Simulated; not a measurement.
# InP3: tests of the settings

Aim, for InP3: see how the SCF method moves the results.

Program: an electronic-structure code. Level of theory: DFT PBE, scalar-relativistic, plane waves, PAW. These are calculated values, not measurements.

1 further run of the same task is left out (for a broken database entry).

## 1. The structure to begin with

The structure is trigonal, space group R-3m (No. 166). Conventional cell: a = 7.449 Å, b = 7.449 Å, c = 9.885 Å, α = 90.00°, β = 90.00°, γ = 120.00°. Around In (site symmetry 3m) lie 6 P at 2.64 to 2.90 Å. P (site symmetry m) is surrounded by 2 P at 2.20 Å and 2 In at 2.64 to 2.90 Å.

Coordinates:

```xyz
8
Lattice="3.7245 2.1503 3.2950 -3.7245 2.1503 3.2950 0.0000 -4.3007 3.2950" Properties=species:S:1:pos:R:3 pbc="T T T"
In    0.0000    0.0000    2.7233
In    0.0000    0.0000    7.1617
P     2.0667   -1.1932    6.0430
P     0.0000    2.3864    6.0430
P    -2.0667   -1.1932    6.0430
P    -2.0667    1.1932    3.8420
P     2.0667    1.1932    3.8420
P     0.0000   -2.3864    3.8420
```

Source of the structure: the Crystallography Open Database. It is taken as it stands there.

## 2. The base input

File input.yaml:

```yaml
crystal:
  lattice:
    - [3.7244993001, 2.1503406735, 3.295]
    - [-3.7244993001, 2.1503406735, 3.295]
    - [0.0, -4.300681347, 3.295]
  atoms:
    - { symbol: In, position: [0.2755, 0.2755, 0.2755] }
    - { symbol: In, position: [0.7245, 0.7245, 0.7245] }
    - { symbol: P, position: [0.7963, 0.2414, 0.7963] }
    - { symbol: P, position: [0.7963, 0.7963, 0.2414] }
    - { symbol: P, position: [0.2414, 0.7963, 0.7963] }
    - { symbol: P, position: [0.2037, 0.7586, 0.2037] }
    - { symbol: P, position: [0.7586, 0.2037, 0.2037] }
    - { symbol: P, position: [0.2037, 0.2037, 0.7586] }
basis:
  ecutwfc: 420
kpoints:
  mp_grid: { grid: [6, 6, 6] }
hamiltonian:
  xc: pbe
scf:
  occupations: { method: gaussian, width: 0.1 }
output:
  forces: true
  stress: true
  eigenvalues: true
  populations: true
  write_density: true
  write_potential: true
  elf: true
  volumetric_format: npy
```


## 3. SCF method set to broyden

Changes to input.yaml since step 2:

```diff
@@ -22,2 +22,6 @@
   occupations: { method: gaussian, width: 0.1 }
+  mixing: { algorithm: broyden }
+  max_iter: 120
+  lower_state_search: "off"
+  initial_density: { chi_scale: 0, normalization: atom }
 output:
@@ -26,6 +30 @@
   eigenvalues: true
-  populations: true
-  write_density: true
-  write_potential: true
-  elf: true
-  volumetric_format: npy
```

Command:

```console
> dft run input.yaml --threads 2 --pin off --max-ram 5120MiB --backend cpu --events-out ev --progress --plain --runs-dir out
```

The log of the run:

```text
Warning: RAYON_NUM_THREADS=2 ignored (pool sized by the plan → 2); use --threads N
Engine: dft, x86_64-unknown-linux-gnu
Pseudopotentials: kind: paw
Pseudopotential: In, paw, valence charge 13, recommended cutoff 420 eV (normal), In.paw
Pseudopotential: P, paw, valence charge 5, recommended cutoff 420 eV (normal), P.paw
Functional definition: PBE
  parameter kappa = 0.804
  parameter beta = 0.06672455060314922
  exchange = pbe_x(kappa = kappa, mu = beta*pi^2/3)
  correlation = pbe_c(beta = beta)
Crystal: 8 atoms, lattice volume = 158.337 Å³
Basis set: ecut = 420 eV, 3089 PW (Γ), exchange–correlation on 80×80×80 points (8 copies of the dense FFT grid, shifted against one another)
Bands: 36, of which v1, the nominal top of the filled ones, is band 28 counted from 1 (27 counted from 0)
Symmetry: 12 space group operations
Space group: R-3m (ITA 166), of the structure as read, at distance tolerance 5.4e-5 Å
k-points: 32 of 216
Non-local potential: In, projectors of the file, l = 0: 2, l = 1: 2, l = 2: 2, l = 3: 2
Non-local potential: P, projectors of the file, l = 0: 2, l = 1: 2, l = 2: 2
PAW form: soft (Blöchl's): semilocal exchange-correlation on the pseudo side does not see the compensation charge
PAW one-centre angular grid: In, 590 points (default); XC on 64 Gauss nodes
PAW one-centre angular grid: P, 110 points (default); XC on 64 Gauss nodes
Initial density: superposition of atomic densities (neutral atoms: chi_scale 0, normalization atom)
Initial wavefunctions: pseudopotential atomic-orbital guess
Functional: x = pbe(κ = 0.804, μ = 0.2195149727645171), c = pbe(β = 0.06672455060314922)
SCF iter   1: F=—  HF=-15731.131027 eV  |F-HF|=—  |Δ(HF+E_count)|=         —  Δρ=3.85e-2  dr2=3.02e0  ethr=3.10e-3  ⟨swp⟩=9.9  Hψ=6517  notcnv=0
preconditioner: auto → Kerker (q_TF=auto, 2.294 Å⁻¹)  [metal: Δε(μ)=0.013 eV  Ē_g=11.275 eV  σ=0.100 eV  W_gap=0.07  n_scr=26 (ndim 8)  ℏωp=22.1 eV  f_vac=0.000  D(μ)=1.06/eV (n_scr^D=0)]
SCF iter   2: F=—  HF=-15730.586722 eV  |F-HF|=—  |Δ(HF+E_count)|=   5.44e-1  Δρ=2.31e-2  dr2=1.02e0  ethr=3.10e-3  ⟨swp⟩=2.3  Hψ=1685  notcnv=0  defer=71  κ⁻¹=1.0e0(r=1)
SCF iter   3: F=—  HF=-15730.387785 eV  |F-HF|=—  |Δ(HF+E_count)|=   1.99e-1  Δρ=3.98e-3  dr2=1.96e-2  ethr=1.83e-3  ⟨swp⟩=3.0  Hψ=1809  notcnv=0  defer=73  κ⁻¹=6.7e-3(r=2)
SCF iter   4: F=—  HF=-15730.389627 eV  |F-HF|=—  |Δ(HF+E_count)|=   1.84e-3  Δρ=1.63e-3  dr2=4.78e-3  ethr=3.50e-5  ⟨swp⟩=2.1  Hψ=2188  notcnv=0  defer=75  κ⁻¹=1.1e-3(r=3)
SCF iter   5: F=—  HF=-15730.392752 eV  |F-HF|=—  |Δ(HF+E_count)|=   3.13e-3  Δρ=8.44e-4  dr2=1.05e-3  ethr=8.54e-6  ⟨swp⟩=2.7  Hψ=1972  notcnv=0  defer=75  κ⁻¹=1.9e-4(r=4)
SCF iter   6: F=—  HF=-15730.393182 eV  |F-HF|=—  |Δ(HF+E_count)|=   4.30e-4  Δρ=3.76e-4  dr2=2.27e-4  ethr=1.87e-6  ⟨swp⟩=2.0  Hψ=1981  notcnv=0  defer=75  κ⁻¹=8.6e-6(r=5)
SCF iter   7: F=—  HF=-15730.393165 eV  |F-HF|=—  |Δ(HF+E_count)|=   1.73e-5  Δρ=1.58e-4  dr2=5.63e-5  ethr=4.05e-7  ⟨swp⟩=2.0  Hψ=1964  notcnv=0  defer=75  κ⁻¹=8.5e-6(r=6)
SCF iter   8: F=—  HF=-15730.393161 eV  |F-HF|=—  |Δ(HF+E_count)|=   3.60e-6  Δρ=5.58e-5  dr2=5.55e-6  ethr=1.01e-7  ⟨swp⟩=2.5  Hψ=1889  notcnv=0  defer=75  κ⁻¹=4.3e-7(r=7)
SCF iter   9: F=—  HF=-15730.393164 eV  |F-HF|=—  |Δ(HF+E_count)|=   2.65e-6  Δρ=1.58e-5  dr2=3.76e-7  ethr=9.91e-9  ⟨swp⟩=2.4  Hψ=2129  notcnv=0  defer=75  κ⁻¹=1.4e-8(r=8)
SCF iter  10: F=—  HF=-15730.393164 eV  |F-HF|=—  |Δ(HF+E_count)|=   1.05e-8  Δρ=1.14e-5  dr2=1.41e-7  ethr=1.79e-10  ⟨swp⟩=14.1  Hψ=6326  notcnv=0  κ⁻¹=1.7e-8(r=8)
SCF iter  11: F=-15730.393164 eV  HF=-15730.393164 eV  |F-HF|=1.20e-9  |Δ(HF+E_count)|=   9.78e-9  Δρ=4.39e-6  dr2=1.81e-8  ethr=1.79e-10  ⟨swp⟩=5.0  Hψ=3834  notcnv=0
SCF 1 converged in 11 iterations: F = -15730.393164 eV  dr2 = 1.81e-8
SCF converged after 11 iterations
Stability not checked: this state was not tested for a lower state beside it, because the mixer in use, unlike msr1, does not test its closes by its own steps (another_mixer; see scf.mixing.algorithm and scf.lower_state_search)
Free energy (F): -15730.393164 eV
Harris-Foulkes:  -15730.393164 eV  (|F-HF|=1.20e-9)
Internal energy: -15730.387865 eV  (E = F + TS)
E sigma→0 (E₀):  -15730.390514 eV
Entropy (-TS):   -0.005299 eV (-0.662 meV/atom)
Fermi energy:    8.434543 eV
--- Per-component energies (eV) ---
  E_band       = -12.754824
  E_kinetic    = 909.010361
  E_local      = -2849.244150  (includes V_loc(G=0)·N_el)
  E_nonlocal   = 938.805230
  E_hartree    = 1103.089135
  E_xc         = -799.865392
  E_vxc        = -563.861176  (∫ρ·V_xc dr)
  E_paw        = -11727.095713  (= ΣΔE_a)
  E_vpaw       = -653.639568  (= ΣTr[D̂ρ^β])
  E_aug_tail   = 0.000069  (compensation charges beyond the density's cutoff)
  E_ewald      = -3305.087405
  E_smearing   = -0.005299  (= −TS)
  E_closure    = -0.000000  (closes the sum)
  Σ components = -15730.393164   (vs F -15730.393164, Δ=0.00e0)
--- Forces (eV/Å), atoms counted from 1 ---
  atom   1  In     0.00000000    -0.00000000    -0.11467032
  atom   2  In     0.00000000     0.00000000     0.11467032
  atom   3  P     -0.03366062     0.01943397    -0.17363906
  atom   4  P     -0.00000000    -0.03886793    -0.17363906
  atom   5  P      0.03366062     0.01943397    -0.17363906
  atom   6  P      0.03366062    -0.01943397     0.17363906
  atom   7  P     -0.03366062    -0.01943397     0.17363906
  atom   8  P     -0.00000000     0.03886793     0.17363906
  max |Σ_I F_I| component: 8.33e-17 eV/Å
--- Stress (GPa, compression-positive) ---
        3.095644       0.000000       0.000000
        0.000000       3.095644       0.000000
        0.000000       0.000000       3.068084
  P = ⅓ Tr σ = 3.0865 GPa (30.865 kbar)
--- Band table (eV; the first three rows and the last of 32) ---
  k-point 0: bands = ["-6.0361", "-6.0361", "-5.9032", "-5.9032", "-5.8282", "-5.8058", "-5.7920", "-5.7913", "-5.7913", "-5.7689", "-5.7689", "-3.0324", "-3.0324", "0.1639", "0.1639", "0.6566", "1.7775", "3.4156", "3.4156", "4.0565", "5.0317", "5.0317", "5.3053", "6.2640", "6.2640", "6.4709", "7.7294", "7.7294", "8.2646", "8.3293", "10.5193", "10.8236", "10.8236", "12.1155", "13.0908", "13.0908"]
  k-point 1: bands = ["-6.0511", "-6.0266", "-5.9090", "-5.8995", "-5.8326", "-5.8212", "-5.7909", "-5.7902", "-5.7761", "-5.7714", "-5.6482", "-3.2411", "-3.0017", "-0.0938", "0.0639", "0.8552", "2.0991", "3.2206", "3.5149", "4.1311", "4.8451", "5.1337", "5.4887", "5.7526", "6.1539", "6.7296", "7.3603", "7.5509", "8.2562", "9.5203", "10.7839", "11.0995", "11.2805", "12.2941", "12.5287", "13.3205"]
  k-point 2: bands = ["-6.0609", "-6.0035", "-5.9244", "-5.8961", "-5.8339", "-5.8226", "-5.7889", "-5.7870", "-5.7778", "-5.7776", "-5.3694", "-3.7070", "-2.9347", "-0.2592", "-0.1472", "0.9026", "2.6889", "3.1985", "3.8122", "3.9395", "4.3957", "4.9116", "5.7831", "5.8664", "5.9462", "6.7153", "7.1718", "7.2509", "9.2449", "10.3798", "11.0804", "11.7160", "11.8460", "11.8805", "12.8138", "13.0155"]
  k-point 31: bands = ["-5.9758", "-5.8965", "-5.8965", "-5.8755", "-5.8755", "-5.8146", "-5.8112", "-5.8112", "-5.7847", "-5.7847", "-4.6748", "-3.4491", "-3.4491", "-1.1054", "-1.1054", "0.0980", "1.2405", "1.4203", "5.0169", "5.5574", "5.5574", "6.6612", "6.6612", "7.4087", "8.4624", "8.4624", "8.6492", "8.6492", "10.0620", "10.2003", "10.2003", "10.4576", "10.4576", "10.5771", "10.7348", "11.5038"]
```

Wall time 24 s (2 threads of AMD EPYC (Zen 3), shared host); peak memory 0.48 GiB.

This run gives -1966.2988 eV/atom at zero smearing, pressure 3.09 GPa, largest force 0.178 eV/Å and no gap on the mesh.

## 4. SCF method set to msr1

Changes to input.yaml since step 3:

```diff
@@ -22,3 +22,3 @@
   occupations: { method: gaussian, width: 0.1 }
-  mixing: { algorithm: broyden }
+  mixing: { algorithm: msr1 }
   max_iter: 120
```

Command:

```console
> dft run input.yaml --threads 2 --pin off --max-ram 5120MiB --backend cpu --events-out ev --progress --plain --runs-dir out
```

The log of the run:

```text
Warning: RAYON_NUM_THREADS=2 ignored (pool sized by the plan → 2); use --threads N
Engine: dft, x86_64-unknown-linux-gnu
Pseudopotentials: kind: paw
Pseudopotential: In, paw, valence charge 13, recommended cutoff 420 eV (normal), In.paw
Pseudopotential: P, paw, valence charge 5, recommended cutoff 420 eV (normal), P.paw
Functional definition: PBE
  parameter kappa = 0.804
  parameter beta = 0.06672455060314922
  exchange = pbe_x(kappa = kappa, mu = beta*pi^2/3)
  correlation = pbe_c(beta = beta)
Crystal: 8 atoms, lattice volume = 158.337 Å³
Basis set: ecut = 420 eV, 3089 PW (Γ), exchange–correlation on 80×80×80 points (8 copies of the dense FFT grid, shifted against one another)
Bands: 36, of which v1, the nominal top of the filled ones, is band 28 counted from 1 (27 counted from 0)
Symmetry: 12 space group operations
Space group: R-3m (ITA 166), of the structure as read, at distance tolerance 5.4e-5 Å
k-points: 32 of 216
Non-local potential: In, projectors of the file, l = 0: 2, l = 1: 2, l = 2: 2, l = 3: 2
Non-local potential: P, projectors of the file, l = 0: 2, l = 1: 2, l = 2: 2
PAW form: soft (Blöchl's): semilocal exchange-correlation on the pseudo side does not see the compensation charge
PAW one-centre angular grid: In, 590 points (default); XC on 64 Gauss nodes
PAW one-centre angular grid: P, 110 points (default); XC on 64 Gauss nodes
Initial density: superposition of atomic densities (neutral atoms: chi_scale 0, normalization atom)
Initial wavefunctions: pseudopotential atomic-orbital guess
Functional: x = pbe(κ = 0.804, μ = 0.2195149727645171), c = pbe(β = 0.06672455060314922)
SCF iter   1: F=—  HF=-15731.131039 eV  |F-HF|=—  |Δ(HF+E_count)|=         —  Δρ=3.85e-2  dr2=3.02e0  ethr=3.10e-3  ⟨swp⟩=9.9  Hψ=6519  notcnv=0
preconditioner: auto → Kerker (q_TF=auto, 2.294 Å⁻¹)  [metal: Δε(μ)=0.013 eV  Ē_g=11.275 eV  σ=0.100 eV  W_gap=0.07  n_scr=26 (ndim 8)  ℏωp=22.1 eV  f_vac=0.000  D(μ)=1.06/eV (n_scr^D=0)]
SCF iter   2: F=—  HF=-15730.586738 eV  |F-HF|=—  |Δ(HF+E_count)|=   5.44e-1  Δρ=2.31e-2  dr2=1.02e0  ethr=3.10e-3  ⟨swp⟩=2.3  Hψ=1685  notcnv=0  defer=71
SCF iter   3: F=—  HF=-15730.382806 eV  |F-HF|=—  |Δ(HF+E_count)|=   2.04e-1  Δρ=3.09e-3  dr2=1.59e-2  ethr=1.83e-3  ⟨swp⟩=3.0  Hψ=1784  notcnv=0  defer=73
SCF iter   4: F=—  HF=-15730.391287 eV  |F-HF|=—  |Δ(HF+E_count)|=   8.48e-3  Δρ=1.11e-3  dr2=2.71e-3  ethr=2.83e-5  ⟨swp⟩=2.4  Hψ=2117  notcnv=0  defer=74
SCF iter   5: F=—  HF=-15730.393003 eV  |F-HF|=—  |Δ(HF+E_count)|=   1.72e-3  Δρ=3.18e-4  dr2=3.65e-4  ethr=4.84e-6  ⟨swp⟩=2.7  Hψ=1941  notcnv=0  defer=74
SCF iter   6: F=—  HF=-15730.393166 eV  |F-HF|=—  |Δ(HF+E_count)|=   1.62e-4  Δρ=8.84e-5  dr2=2.78e-5  ethr=6.51e-7  ⟨swp⟩=2.1  Hψ=1582  notcnv=0  defer=74
SCF iter   7: F=—  HF=-15730.393163 eV  |F-HF|=—  |Δ(HF+E_count)|=   2.56e-6  Δρ=2.69e-5  dr2=2.16e-6  ethr=4.97e-8  ⟨swp⟩=2.2  Hψ=1847  notcnv=0  defer=74
SCF iter   8: F=—  HF=-15730.393164 eV  |F-HF|=—  |Δ(HF+E_count)|=   9.14e-7  Δρ=7.70e-6  dr2=1.70e-7  ethr=3.86e-9  ⟨swp⟩=2.4  Hψ=1934  notcnv=0  defer=74
SCF iter   9: F=-15730.393164 eV  HF=-15730.393164 eV  |F-HF|=7.77e-10  |Δ(HF+E_count)|=   5.06e-8  Δρ=2.26e-6  dr2=9.70e-9  ethr=1.79e-10  ⟨swp⟩=13.6  Hψ=6047  notcnv=0
SCF 1 converged in 9 iterations: F = -15730.393164 eV  dr2 = 9.70e-9
SCF converged after 9 iterations
Free energy (F): -15730.393164 eV
Harris-Foulkes:  -15730.393164 eV  (|F-HF|=7.77e-10)
Internal energy: -15730.387865 eV  (E = F + TS)
E sigma→0 (E₀):  -15730.390514 eV
Entropy (-TS):   -0.005299 eV (-0.662 meV/atom)
Fermi energy:    8.434533 eV
--- Per-component energies (eV) ---
  E_band       = -12.753702
  E_kinetic    = 909.010890
  E_local      = -2849.242186  (includes V_loc(G=0)·N_el)
  E_nonlocal   = 938.804481
  E_hartree    = 1103.087129
  E_xc         = -799.865612
  E_vxc        = -563.861457  (∫ρ·V_xc dr)
  E_paw        = -11727.095231  (= ΣΔE_a)
  E_vpaw       = -653.640681  (= ΣTr[D̂ρ^β])
  E_aug_tail   = 0.000069  (compensation charges beyond the density's cutoff)
  E_ewald      = -3305.087405
  E_smearing   = -0.005299  (= −TS)
  E_closure    = 0.000000  (closes the sum)
  Σ components = -15730.393164   (vs F -15730.393164, Δ=0.00e0)
--- Forces (eV/Å), atoms counted from 1 ---
  atom   1  In     0.00000000    -0.00000000    -0.11463033
  atom   2  In     0.00000000     0.00000000     0.11463033
  atom   3  P     -0.03366888     0.01943873    -0.17362462
  atom   4  P     -0.00000000    -0.03887747    -0.17362462
  atom   5  P      0.03366888     0.01943873    -0.17362462
  atom   6  P      0.03366888    -0.01943873     0.17362462
  atom   7  P     -0.03366888    -0.01943873     0.17362462
  atom   8  P     -0.00000000     0.03887747     0.17362462
  max |Σ_I F_I| component: 7.40e-17 eV/Å
--- Stress (GPa, compression-positive) ---
        3.095571       0.000000      -0.000000
        0.000000       3.095571       0.000000
        0.000000       0.000000       3.068071
  P = ⅓ Tr σ = 3.0864 GPa (30.864 kbar)
--- Band table (eV; the first three rows and the last of 32) ---
  k-point 0: bands = ["-6.0360", "-6.0360", "-5.9032", "-5.9032", "-5.8282", "-5.8057", "-5.7920", "-5.7913", "-5.7913", "-5.7688", "-5.7688", "-3.0324", "-3.0324", "0.1639", "0.1639", "0.6566", "1.7775", "3.4156", "3.4156", "4.0564", "5.0317", "5.0317", "5.3053", "6.2640", "6.2640", "6.4710", "7.7294", "7.7294", "8.2646", "8.3293", "10.5193", "10.8236", "10.8236", "12.1155", "13.0908", "13.0908"]
  k-point 1: bands = ["-6.0510", "-6.0265", "-5.9089", "-5.8994", "-5.8326", "-5.8211", "-5.7908", "-5.7901", "-5.7760", "-5.7713", "-5.6482", "-3.2411", "-3.0017", "-0.0938", "0.0639", "0.8552", "2.0991", "3.2206", "3.5149", "4.1311", "4.8451", "5.1337", "5.4886", "5.7526", "6.1539", "6.7296", "7.3603", "7.5508", "8.2562", "9.5203", "10.7839", "11.0995", "11.2805", "12.2941", "12.5287", "13.3205"]
  k-point 2: bands = ["-6.0608", "-6.0034", "-5.9243", "-5.8960", "-5.8338", "-5.8225", "-5.7888", "-5.7869", "-5.7777", "-5.7775", "-5.3694", "-3.7070", "-2.9347", "-0.2592", "-0.1472", "0.9026", "2.6889", "3.1985", "3.8122", "3.9395", "4.3957", "4.9116", "5.7831", "5.8664", "5.9462", "6.7153", "7.1718", "7.2508", "9.2449", "10.3798", "11.0804", "11.7160", "11.8460", "11.8805", "12.8138", "13.0155"]
  k-point 31: bands = ["-5.9757", "-5.8964", "-5.8964", "-5.8754", "-5.8754", "-5.8145", "-5.8111", "-5.8111", "-5.7847", "-5.7847", "-4.6747", "-3.4491", "-3.4491", "-1.1055", "-1.1055", "0.0979", "1.2405", "1.4203", "5.0169", "5.5574", "5.5574", "6.6612", "6.6612", "7.4087", "8.4624", "8.4624", "8.6492", "8.6492", "10.0620", "10.2003", "10.2003", "10.4576", "10.4576", "10.5771", "10.7348", "11.5038"]
```

It took 20 s on 2 threads of AMD EPYC (Zen 3), shared host; peak memory 0.49 GiB.

Read-out: -1966.2988 eV/atom at zero smearing, pressure 3.09 GPa, largest force 0.178 eV/Å and no gap on the mesh.

[end of part 1 of 2]
